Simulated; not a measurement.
# BeSe: a point defect seen from the nuclei (Br on a Se site), part 3 of 3

Aim: the field gradients at and around a point defect: Br on a Se site in BeSe, cell charge +1. The cell is a supercell built from a COD entry. Planned: a single point, then a relaxation, then a check of accuracy.

DFT, PBE, plane-wave PAW, default files, scalar-relativistic, as far as a step names no other. Earlier steps stand in the parts before.

**4. A check on settings: accuracy = high**

Contents of input.yaml:

```yaml
crystal:
  lattice:
    - [0.0, 7.605, 7.605]
    - [7.605, 0.0, 7.605]
    - [7.605, 7.605, 0.0]
  atoms:
    - { symbol: Be, position: [0.0, 0.0, 0.0] }
    - { symbol: Be, position: [0.0, 0.0, 0.3333333333] }
    - { symbol: Be, position: [0.0, 0.0, 0.6666666667] }
    - { symbol: Be, position: [0.0, 0.3333333333, 0.0] }
    - { symbol: Be, position: [0.0, 0.3333333333, 0.3333333333] }
    - { symbol: Be, position: [0.0, 0.3333333333, 0.6666666667] }
    - { symbol: Be, position: [0.0, 0.6666666667, 0.0] }
    - { symbol: Be, position: [0.0, 0.6666666667, 0.3333333333] }
    - { symbol: Be, position: [0.0, 0.6666666667, 0.6666666667] }
    - { symbol: Be, position: [0.3333333333, 0.0, 0.0] }
    - { symbol: Be, position: [0.3333333333, 0.0, 0.3333333333] }
    - { symbol: Be, position: [0.3333333333, 0.0, 0.6666666667] }
    - { symbol: Be, position: [0.3333333333, 0.3333333333, 0.0] }
    - { symbol: Be, position: [0.3333333333, 0.3333333333, 0.3333333333] }
    - { symbol: Be, position: [0.3333333333, 0.3333333333, 0.6666666667] }
    - { symbol: Be, position: [0.3333333333, 0.6666666667, 0.0] }
    - { symbol: Be, position: [0.3333333333, 0.6666666667, 0.3333333333] }
    - { symbol: Be, position: [0.3333333333, 0.6666666667, 0.6666666667] }
    - { symbol: Be, position: [0.6666666667, 0.0, 0.0] }
    - { symbol: Be, position: [0.6666666667, 0.0, 0.3333333333] }
    - { symbol: Be, position: [0.6666666667, 0.0, 0.6666666667] }
    - { symbol: Be, position: [0.6666666667, 0.3333333333, 0.0] }
    - { symbol: Be, position: [0.6666666667, 0.3333333333, 0.3333333333] }
    - { symbol: Be, position: [0.6666666667, 0.3333333333, 0.6666666667] }
    - { symbol: Be, position: [0.6666666667, 0.6666666667, 0.0] }
    - { symbol: Be, position: [0.6666666667, 0.6666666667, 0.3333333333] }
    - { symbol: Be, position: [0.6666666667, 0.6666666667, 0.6666666667] }
    - { symbol: Br, position: [0.0833333333, 0.0833333333, 0.0833333333] }
    - { symbol: Se, position: [0.0833333333, 0.0833333333, 0.4166666667] }
    - { symbol: Se, position: [0.0833333333, 0.0833333333, 0.75] }
    - { symbol: Se, position: [0.0833333333, 0.4166666667, 0.0833333333] }
    - { symbol: Se, position: [0.0833333333, 0.4166666667, 0.4166666667] }
    - { symbol: Se, position: [0.0833333333, 0.4166666667, 0.75] }
    - { symbol: Se, position: [0.0833333333, 0.75, 0.0833333333] }
    - { symbol: Se, position: [0.0833333333, 0.75, 0.4166666667] }
    - { symbol: Se, position: [0.0833333333, 0.75, 0.75] }
    - { symbol: Se, position: [0.4166666667, 0.0833333333, 0.0833333333] }
    - { symbol: Se, position: [0.4166666667, 0.0833333333, 0.4166666667] }
    - { symbol: Se, position: [0.4166666667, 0.0833333333, 0.75] }
    - { symbol: Se, position: [0.4166666667, 0.4166666667, 0.0833333333] }
    - { symbol: Se, position: [0.4166666667, 0.4166666667, 0.4166666667] }
    - { symbol: Se, position: [0.4166666667, 0.4166666667, 0.75] }
    - { symbol: Se, position: [0.4166666667, 0.75, 0.0833333333] }
    - { symbol: Se, position: [0.4166666667, 0.75, 0.4166666667] }
    - { symbol: Se, position: [0.4166666667, 0.75, 0.75] }
    - { symbol: Se, position: [0.75, 0.0833333333, 0.0833333333] }
    - { symbol: Se, position: [0.75, 0.0833333333, 0.4166666667] }
    - { symbol: Se, position: [0.75, 0.0833333333, 0.75] }
    - { symbol: Se, position: [0.75, 0.4166666667, 0.0833333333] }
    - { symbol: Se, position: [0.75, 0.4166666667, 0.4166666667] }
    - { symbol: Se, position: [0.75, 0.4166666667, 0.75] }
    - { symbol: Se, position: [0.75, 0.75, 0.0833333333] }
    - { symbol: Se, position: [0.75, 0.75, 0.4166666667] }
    - { symbol: Se, position: [0.75, 0.75, 0.75] }
total_charge: 1
kpoints:
  mp_grid: { grid: [2, 2, 2] }
scf:
  occupations: { method: fermi_dirac, width: 0.01 }
hamiltonian:
  xc: pbe
  pseudopotentials: { kind: paw }
output:
  forces: true
  stress: true
  populations: true
  efg:
    quadrupole_moments_barn: { Be: 0.05288, Br: 0.2579 }
    contact_densities: true
accuracy: high
```

Command:

```sh
$ dft run input.yaml --threads 1 --pin off --max-ram 3072MiB --backend cpu --events-out ev --progress --plain --runs-dir out
```

The program printed:

```text
Warning: RAYON_NUM_THREADS=1 ignored (pool sized by the plan → 1); use --threads N
Engine: dft, aarch64-unknown-linux-gnu
Pseudopotentials: kind: paw
Pseudopotential: Be, paw, valence charge 2, recommended cutoff 420 eV (normal), Be.paw
Pseudopotential: Br, paw, valence charge 7, recommended cutoff 420 eV (normal), Br.paw
Pseudopotential: Se, paw, valence charge 16, recommended cutoff 420 eV (normal), Se.paw
Functional definition: PBE
  parameter kappa = 0.804
  parameter beta = 0.06672455060314922
  exchange = pbe_x(kappa = kappa, mu = beta*pi^2/3)
  correlation = pbe_c(beta = beta)
Crystal: 54 atoms, lattice volume = 879.686 Å³
Basis set: ecut = 420 eV, 17153 PW (Γ), exchange–correlation on 162×162×162 points (8 copies of the dense FFT grid, shifted against one another)
Bands: 292, of which v1, the nominal top of the filled ones, is band 238 counted from 1 (237 counted from 0)
Symmetry: 24 space group operations
Space group: F-43m (ITA 216), of the structure as read, at distance tolerance 9.6e-5 Å
k-points: 3 of 8
Non-local potential: Be, projectors of the file, l = 0: 2, l = 1: 2, l = 2: 1
Non-local potential: Br, projectors of the file, l = 0: 2, l = 1: 2, l = 2: 2
Non-local potential: Se, projectors of the file, l = 0: 2, l = 1: 2, l = 2: 3, l = 3: 1
PAW form: soft (Blöchl's): semilocal exchange-correlation on the pseudo side does not see the compensation charge
PAW one-centre angular grid: Be, 110 points (default); XC on 64 Gauss nodes
PAW one-centre angular grid: Br, 110 points (default); XC on 64 Gauss nodes
PAW one-centre angular grid: Se, 590 points (default); XC on 64 Gauss nodes
Initial density: superposition of atomic densities (neutral atoms scaled as one to the charged cell's electrons: chi_scale 0, normalization atom), corrected by the library's trained network
Initial wavefunctions: pseudopotential atomic-orbital guess
Functional: x = pbe(κ = 0.804, μ = 0.2195149727645171), c = pbe(β = 0.06672455060314922)
SCF iter   1: F=—  HF=-147533.391068 eV  |F-HF|=—  |Δ(HF+E_count)|=         —  Δρ=5.63e-3  dr2=4.29e-1  ethr=1.77e-3  ⟨swp⟩=7.3  Hψ=3564  notcnv=0  defer=70
preconditioner: auto → Resta (q_TF=auto, 2.463 Å⁻¹)  ε∞=3.9  [insulator: Δε(μ)=2.556 eV  Ē_g=10.898 eV  σ=0.010 eV  W_gap=1.00  n_scr=228 (ndim 8)  ℏωp=18.4 eV  f_vac=0.008  D(μ)=0.00/eV (n_scr^D=0)  ε∞_Penn≈3.9]
SCF iter   2: F=—  HF=-147533.250685 eV  |F-HF|=—  |Δ(HF+E_count)|=   1.40e-1  Δρ=2.85e-3  dr2=6.80e-2  ethr=9.01e-5  ⟨swp⟩=3.0  Hψ=1437  notcnv=0  defer=146
SCF iter   3: F=—  HF=-147533.213351 eV  |F-HF|=—  |Δ(HF+E_count)|=   3.73e-2  Δρ=9.68e-4  dr2=6.38e-3  ethr=1.43e-5  ⟨swp⟩=3.7  Hψ=1413  notcnv=0  defer=146
SCF iter   4: F=—  HF=-147533.209970 eV  |F-HF|=—  |Δ(HF+E_count)|=   3.38e-3  Δρ=2.41e-4  dr2=3.86e-4  ethr=1.34e-6  ⟨swp⟩=2.3  Hψ=1461  notcnv=0  defer=146
SCF iter   5: F=—  HF=-147533.209916 eV  |F-HF|=—  |Δ(HF+E_count)|=   5.46e-5  Δρ=5.01e-5  dr2=2.99e-5  ethr=8.12e-8  ⟨swp⟩=2.0  Hψ=1058  notcnv=0  defer=146
SCF iter   6: F=—  HF=-147533.209452 eV  |F-HF|=—  |Δ(HF+E_count)|=   4.64e-4  Δρ=1.31e-5  dr2=2.59e-6  ethr=6.28e-9  ⟨swp⟩=2.0  Hψ=1188  notcnv=0  defer=146
SCF iter   7: F=—  HF=-147533.209454 eV  |F-HF|=—  |Δ(HF+E_count)|=   2.18e-6  Δρ=2.93e-6  dr2=1.20e-7  ethr=5.45e-10  ⟨swp⟩=2.0  Hψ=1308  notcnv=0  defer=146
iter 8 met the thresholds in force, and the SCF goes on for the forces or the stress (scf.convergence.dr2_threshold)
SCF iter   8: F=-147533.209454 eV  HF=-147533.209454 eV  |F-HF|=7.42e-9  |Δ(HF+E_count)|=   5.21e-8  Δρ=1.31e-6  dr2=1.32e-8  ethr=2.10e-11  ⟨swp⟩=14.3  Hψ=5068  notcnv=0
SCF iter   9: F=—  HF=-147533.209454 eV  |F-HF|=—  |Δ(HF+E_count)|=   1.33e-8  Δρ=3.27e-7  dr2=1.18e-9  ethr=2.77e-12  ⟨swp⟩=2.0  Hψ=1444  notcnv=0
SCF iter  10: F=-147533.209454 eV  HF=-147533.209454 eV  |F-HF|=5.82e-11  |Δ(HF+E_count)|=   1.75e-9  Δρ=7.63e-8  dr2=8.01e-11  ethr=1.00e-12  ⟨swp⟩=4.0  Hψ=2649  notcnv=0
SCF 1 converged in 10 iterations: F = -147533.209454 eV  dr2 = 8.01e-11
SCF converged after 10 iterations
Free energy (F): -147533.209454 eV
Harris-Foulkes:  -147533.209454 eV  (|F-HF|=5.82e-11)
Internal energy: -147533.209454 eV  (E = F + TS)
E sigma→0 (E₀):  -147533.209454 eV
Fermi energy:    8.769532 eV
--- Per-component energies (eV) ---
[... 15 lines left out ...]
--- Forces (eV/Å), atoms counted from 1 ---
  atom   1  Be    -0.76094851    -0.76094851    -0.76094851
  atom   2  Be     0.76094851     0.76094851    -0.76094851
  atom   3  Be     0.00000000    -0.00000000    -0.25475188
  atom   4  Be     0.76094851    -0.76094851     0.76094851
  atom   5  Be     0.13265741    -0.02457513    -0.02457513
  atom   6  Be     0.02457513    -0.13265741    -0.02457513
[... 48 lines left out ...]
  max |Σ_I F_I| component: 1.07e-15 eV/Å
--- Stress (GPa, compression-positive) ---
        5.860533       0.000000      -0.000000
       -0.000000       5.860533       0.000000
       -0.000000       0.000000       5.860533
  P = ⅓ Tr σ = 5.8605 GPa (58.605 kbar)
--- PAW observables at the nuclei: V_zz in 10²¹ V/m², potentials from the cell's mean, atoms counted from 1 ---
  atom   1  Be V_zz =    +0.515712   η = 0.0000   by run symmetry: allowed   C_q = +0.6594 MHz
            electrostatic potential = -241.655135 V   contact ρ = 238.587709 e/Å³
  atom   2  Be V_zz =    +0.515712   η = 0.0000   by run symmetry: allowed   C_q = +0.6594 MHz
            electrostatic potential = -241.655135 V   contact ρ = 238.587709 e/Å³
  atom   3  Be V_zz =    -0.054374   η = 0.5157   by run symmetry: allowed   C_q = -0.0695 MHz
            electrostatic potential = -242.383045 V   contact ρ = 238.563575 e/Å³
  atom   4  Be V_zz =    +0.515712   η = 0.0000   by run symmetry: allowed   C_q = +0.6594 MHz
            electrostatic potential = -241.655135 V   contact ρ = 238.587709 e/Å³
  atom   5  Be V_zz =    -0.032492   η = 0.8029   by run symmetry: allowed   C_q = -0.0415 MHz
            electrostatic potential = -242.490207 V   contact ρ = 238.567674 e/Å³
  atom   6  Be V_zz =    -0.032492   η = 0.8029   by run symmetry: allowed   C_q = -0.0415 MHz
            electrostatic potential = -242.490207 V   contact ρ = 238.567674 e/Å³
  atom   7  Be V_zz =    -0.054374   η = 0.5157   by run symmetry: allowed   C_q = -0.0695 MHz
            electrostatic potential = -242.383045 V   contact ρ = 238.563575 e/Å³
  atom   8  Be V_zz =    -0.032492   η = 0.8029   by run symmetry: allowed   C_q = -0.0415 MHz
            electrostatic potential = -242.490207 V   contact ρ = 238.567674 e/Å³
  atom   9  Be V_zz =    -0.054374   η = 0.5157   by run symmetry: allowed   C_q = -0.0695 MHz
            electrostatic potential = -242.383045 V   contact ρ = 238.563575 e/Å³
  atom  10  Be V_zz =    +0.515712   η = 0.0000   by run symmetry: allowed   C_q = +0.6594 MHz
            electrostatic potential = -241.655135 V   contact ρ = 238.587709 e/Å³
  atom  11  Be V_zz =    -0.032492   η = 0.8029   by run symmetry: allowed   C_q = -0.0415 MHz
            electrostatic potential = -242.490207 V   contact ρ = 238.567674 e/Å³
  atom  12  Be V_zz =    -0.032492   η = 0.8029   by run symmetry: allowed   C_q = -0.0415 MHz
            electrostatic potential = -242.490207 V   contact ρ = 238.567674 e/Å³
  atom  13  Be V_zz =    -0.032492   η = 0.8029   by run symmetry: allowed   C_q = -0.0415 MHz
            electrostatic potential = -242.490207 V   contact ρ = 238.567674 e/Å³
  atom  14  Be V_zz =    -0.000000   η = 0.0000   by run symmetry: forbidden   C_q = -0.0000 MHz
            electrostatic potential = -242.585925 V   contact ρ = 238.567336 e/Å³
  atom  15  Be V_zz =    -0.032492   η = 0.8029   by run symmetry: allowed   C_q = -0.0415 MHz
            electrostatic potential = -242.490207 V   contact ρ = 238.567674 e/Å³
  atom  16  Be V_zz =    -0.032492   η = 0.8029   by run symmetry: allowed   C_q = -0.0415 MHz
            electrostatic potential = -242.490207 V   contact ρ = 238.567674 e/Å³
  atom  17  Be V_zz =    -0.032492   η = 0.8029   by run symmetry: allowed   C_q = -0.0415 MHz
            electrostatic potential = -242.490207 V   contact ρ = 238.567674 e/Å³
  atom  18  Be V_zz =    +0.004269   η = 0.0000   by run symmetry: allowed   C_q = +0.0055 MHz
            electrostatic potential = -242.592049 V   contact ρ = 238.565882 e/Å³
  atom  19  Be V_zz =    -0.054374   η = 0.5157   by run symmetry: allowed   C_q = -0.0695 MHz
            electrostatic potential = -242.383045 V   contact ρ = 238.563575 e/Å³
  atom  20  Be V_zz =    -0.032492   η = 0.8029   by run symmetry: allowed   C_q = -0.0415 MHz
            electrostatic potential = -242.490207 V   contact ρ = 238.567674 e/Å³
  atom  21  Be V_zz =    -0.054374   η = 0.5157   by run symmetry: allowed   C_q = -0.0695 MHz
            electrostatic potential = -242.383045 V   contact ρ = 238.563575 e/Å³
  atom  22  Be V_zz =    -0.032492   η = 0.8029   by run symmetry: allowed   C_q = -0.0415 MHz
            electrostatic potential = -242.490207 V   contact ρ = 238.567674 e/Å³
  atom  23  Be V_zz =    -0.032492   η = 0.8029   by run symmetry: allowed   C_q = -0.0415 MHz
            electrostatic potential = -242.490207 V   contact ρ = 238.567674 e/Å³
  atom  24  Be V_zz =    +0.004269   η = 0.0000   by run symmetry: allowed   C_q = +0.0055 MHz
            electrostatic potential = -242.592049 V   contact ρ = 238.565882 e/Å³
  atom  25  Be V_zz =    -0.054374   η = 0.5157   by run symmetry: allowed   C_q = -0.0695 MHz
            electrostatic potential = -242.383045 V   contact ρ = 238.563575 e/Å³
  atom  26  Be V_zz =    +0.004269   η = 0.0000   by run symmetry: allowed   C_q = +0.0055 MHz
            electrostatic potential = -242.592049 V   contact ρ = 238.565882 e/Å³
  atom  27  Be V_zz =    +0.004269   η = 0.0000   by run symmetry: allowed   C_q = +0.0055 MHz
            electrostatic potential = -242.592049 V   contact ρ = 238.565882 e/Å³
  atom  28  Br V_zz =    -0.000000   η = 0.0000   by run symmetry: forbidden   C_q = -0.0000 MHz
            electrostatic potential = -4905.732425 V   contact ρ = 293237.075116 e/Å³
  atom  29  Se V_zz =    +3.879987   η = 0.1582   by run symmetry: allowed
            electrostatic potential = -4709.746644 V   contact ρ = 262864.925507 e/Å³
  atom  30  Se V_zz =    +3.879987   η = 0.1582   by run symmetry: allowed
            electrostatic potential = -4709.746644 V   contact ρ = 262864.925507 e/Å³
  atom  31  Se V_zz =    +3.879987   η = 0.1582   by run symmetry: allowed
            electrostatic potential = -4709.746644 V   contact ρ = 262864.925507 e/Å³
  atom  32  Se V_zz =    -0.793284   η = 0.0000   by run symmetry: allowed
            electrostatic potential = -4709.963525 V   contact ρ = 262864.781550 e/Å³
  atom  33  Se V_zz =    +3.879987   η = 0.1582   by run symmetry: allowed
            electrostatic potential = -4709.746644 V   contact ρ = 262864.925507 e/Å³
  atom  34  Se V_zz =    +3.879987   η = 0.1582   by run symmetry: allowed
            electrostatic potential = -4709.746644 V   contact ρ = 262864.925507 e/Å³
  atom  35  Se V_zz =    +3.879987   η = 0.1582   by run symmetry: allowed
            electrostatic potential = -4709.746644 V   contact ρ = 262864.925507 e/Å³
  atom  36  Se V_zz =    -0.829803   η = 0.0000   by run symmetry: allowed
            electrostatic potential = -4709.963486 V   contact ρ = 262864.822617 e/Å³
  atom  37  Se V_zz =    +3.879987   η = 0.1582   by run symmetry: allowed
            electrostatic potential = -4709.746644 V   contact ρ = 262864.925507 e/Å³
  atom  38  Se V_zz =    -0.793284   η = 0.0000   by run symmetry: allowed
            electrostatic potential = -4709.963525 V   contact ρ = 262864.781550 e/Å³
  atom  39  Se V_zz =    +3.879987   η = 0.1582   by run symmetry: allowed
            electrostatic potential = -4709.746644 V   contact ρ = 262864.925507 e/Å³
  atom  40  Se V_zz =    -0.793284   η = 0.0000   by run symmetry: allowed
            electrostatic potential = -4709.963525 V   contact ρ = 262864.781550 e/Å³
  atom  41  Se V_zz =    -0.793284   η = 0.0000   by run symmetry: allowed
            electrostatic potential = -4709.963525 V   contact ρ = 262864.781550 e/Å³
  atom  42  Se V_zz =    -0.369783   η = 0.0985   by run symmetry: allowed
            electrostatic potential = -4710.018234 V   contact ρ = 262864.821655 e/Å³
  atom  43  Se V_zz =    +3.879987   η = 0.1582   by run symmetry: allowed
            electrostatic potential = -4709.746644 V   contact ρ = 262864.925507 e/Å³
  atom  44  Se V_zz =    -0.369783   η = 0.0985   by run symmetry: allowed
            electrostatic potential = -4710.018234 V   contact ρ = 262864.821655 e/Å³
  atom  45  Se V_zz =    -0.369783   η = 0.0985   by run symmetry: allowed
            electrostatic potential = -4710.018234 V   contact ρ = 262864.821655 e/Å³
  atom  46  Se V_zz =    +3.879987   η = 0.1582   by run symmetry: allowed
            electrostatic potential = -4709.746644 V   contact ρ = 262864.925507 e/Å³
  atom  47  Se V_zz =    +3.879987   η = 0.1582   by run symmetry: allowed
            electrostatic potential = -4709.746644 V   contact ρ = 262864.925507 e/Å³
  atom  48  Se V_zz =    -0.829803   η = 0.0000   by run symmetry: allowed
            electrostatic potential = -4709.963486 V   contact ρ = 262864.822617 e/Å³
  atom  49  Se V_zz =    +3.879987   η = 0.1582   by run symmetry: allowed
            electrostatic potential = -4709.746644 V   contact ρ = 262864.925507 e/Å³
  atom  50  Se V_zz =    -0.369783   η = 0.0985   by run symmetry: allowed
            electrostatic potential = -4710.018234 V   contact ρ = 262864.821655 e/Å³
  atom  51  Se V_zz =    -0.369783   η = 0.0985   by run symmetry: allowed
            electrostatic potential = -4710.018234 V   contact ρ = 262864.821655 e/Å³
  atom  52  Se V_zz =    -0.829803   η = 0.0000   by run symmetry: allowed
            electrostatic potential = -4709.963486 V   contact ρ = 262864.822617 e/Å³
  atom  53  Se V_zz =    -0.369783   η = 0.0985   by run symmetry: allowed
            electrostatic potential = -4710.018234 V   contact ρ = 262864.821655 e/Å³
  atom  54  Se V_zz =    -0.829803   η = 0.0000   by run symmetry: allowed
            electrostatic potential = -4709.963486 V   contact ρ = 262864.822617 e/Å³
--- Band table (eV) ---
[... 3 lines left out ...]
--- Löwdin populations: 54 sites ---
  site symbol       q [e]
[... 54 lines left out ...]
  spilling = 0.018768 (of n_electrons = 476.000000)
```

It took 2 min on 1 thread of Arm Neoverse V1, shared host; peak memory 1.9 GiB.

State: gap on the mesh 2.46 eV, largest force 1.318 eV/Å, pressure 5.9 GPa.

Beside the values of step 2 (V_zz in 10²¹ V/m²):

```csv
site,atoms,"V_zz, PBE","V_zz, accuracy high","η, PBE","η, accuracy high"
Br,28,0.00,0.00,–,–
Be1,"1, 2, 4, …",0.52,0.52,0.00,0.00
Se29,"29, 30, 31, …",3.88,3.88,0.16,0.16
Be5,"5, 6, 8, …",-0.032,-0.032,0.80,0.80
Se42,"42, 44, 45, …",-0.37,-0.37,0.10,0.10
Be3,"3, 7, 9, …",-0.054,-0.054,0.52,0.52
Se36,"36, 48, 52, …",-0.83,-0.83,0.00,0.00
Se32,"32, 38, 40, …",-0.79,-0.79,0.00,0.00
Be18,"18, 24, 26, …",0.004,0.004,0.00,0.00
Be14,14,0.00,0.00,–,–
```

The sizes of the gradients above 0.15 moved by less than 0.1 % at any site. The free energy stayed within 0.1 meV/atom.

**5. Simulated spectra, from step 3**

⁹Be (I = 3/2, Q = 52.88 mb) at 7.05 T, Larmor frequency 42.2 MHz. Second-order quadrupolar shifts of the central transition; chemical shifts are not computed, so all sites share one zero.

```csv
site,count,C_Q (MHz),η,ν_Q (MHz),δ_QIS (ppm)
Be1,4,0.869,0.00,0.435,-10.6
Be5,12,-0.064,0.78,0.032,-0.1
Be3,6,0.067,0.96,0.033,-0.1
Be14,1,0,–,0,0.0
Be18,4,0.011,0.00,0.005,0.0
```

⁹Be central transition, under fast magic-angle spinning:

kHz, intensity and a bar:
```
     -1.2          0 
     -1.1          0 
     -1.0          0 
     -0.9          0 
     -0.9          0 
     -0.8          0 
     -0.7          1 
     -0.7          4 #
     -0.6          2 #
     -0.5          2 #
     -0.4          2 #
     -0.4          2 #
     -0.3          2 #
     -0.2          3 #
     -0.2          4 #
     -0.1          0 
      0.0        100 ##############################
      0.1         13 ####
```

**6. Results**

This closing draws on all 3 parts.

| quantity | value |
| --- | --- |
| state (step 3) | gap on the mesh 2.54 eV, largest force 0.010 eV/Å, pressure 6.1 GPa |
| V_zz by site, step 3 (10²¹ V/m²) | Br 0.00, Be1 0.68, Se29 1.61, Be5 -0.050, Se42 -0.23, Be3 0.052, Se32 -0.32, Be14 0.00, … |
| largest C_Q in size, step 3 | 0.869 MHz, ⁹Be at Be1 |
| step 3 (ions relaxed) against step 2 | 59 % in the median, 61 % at the site that moves most (small gradients counted from 0.15; Se36, -0.83 to -0.32) |
| step 4 (accuracy = high) against step 2, before relaxation | less than 0.1 % at any site |

What this shows: The largest gradient sits at Se29 (4 Be at 2.16–2.20 Å). The runs allow no spin. The relaxation kept the symmetry F-43m, so a distorted place of lower energy may have been missed. Relaxing moved atoms by up to 0.16 Å and single gradients by up to 61 % (gradients over 0.15 counted), so at some sites the starting positions were a poor guide. At 7.05 T the ⁹Be line of the largest coupling listed spans about 0.96 kHz under magic-angle spinning and 2.3 kHz static, from the quadrupolar part alone (no shift anisotropy). The defect repeats with the cell of 54 atoms, so it feels its images: sites between two images don't show the values beside a lone defect, and zeros or small values of η there can come from the images' arrangement. The relaxation keeps the site symmetry -43m of the start, so the impurity can't leave its site; a start off the site could end lower. A uniform background compensates the cell's charge. The cell keeps the host's lattice, where the PBE pressure is 6 GPa (in a charged cell this depends on the convention for the mean potential).

The gaps are Kohn-Sham values of a semilocal functional, not quasiparticle or optical gaps. Such gaps usually fall short of the measured ones.
